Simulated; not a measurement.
# Lu²⁺ in [Xe] 4f14 6s1: an all-electron calculation

Aim: the levels, the sizes of the orbitals and the parts of the energy of the lutetium ion Lu2+.

Method: non-relativistic Kohn-Sham, HCTH/407, spin-polarised, spherical densities, point nucleus; open shells are filled with parallel spins first. Code: a radial shooting solver on a logarithmic mesh, Libxc functionals.

### 1 What is computed

- element: lutetium (Z = 71)
- charge: +2
- electrons: 69
- configuration: [Xe] 4f14 6s1

The outer shells:

Lu²⁺
```
[Xe] core
4f [↑↓][↑↓][↑↓][↑↓][↑↓][↑↓][↑↓]
6s [↑ ]
```

### 2 The calculation

Settings of this run:

```text
Z 71
configuration [Xe] 4f14 6s1
relativity non-relativistic
functional hcth_407
spin polarised
nucleus point
```

What does the calculation give?

The runs gave:

| quantity | value |
| --- | --- |
| total energy | -13864.1173 hartree |
| exchange-correlation share of it | 2.13 % |
| −T/E | 0.9997 |
| highest occupied level | 6s up, -16.696 eV |
| most extended occupied level | 6s up, <r> = 3.26 bohr |
| radius at density 0.001 e/bohr³ | 4.18 bohr |
| maxima of the radial density | 4 |
| ionisation energy, NIST | 20.959 (exp.) eV |

The radial density shows 4 maxima for 6 occupied principal shells; where shells overlap, one shows as a shoulder or not at all. The ratio −T/E is 0.9997; for a non-relativistic Coulomb system it is 1 up to the kinetic part of correlation. The top level binds by 16.696 eV, 80 % of the NIST ionisation energy of 20.959 eV; the potential of a semilocal functional falls off too fast, so its top eigenvalue is too shallow. Relativity is left out here, which matters for elements this heavy.

**Sources of the measured values.**

From NIST: ionisation energy of Lu²⁺ 20.9594 eV.

Timing: the run behind this took 0.3 s of wall time on one thread (processor not recorded).
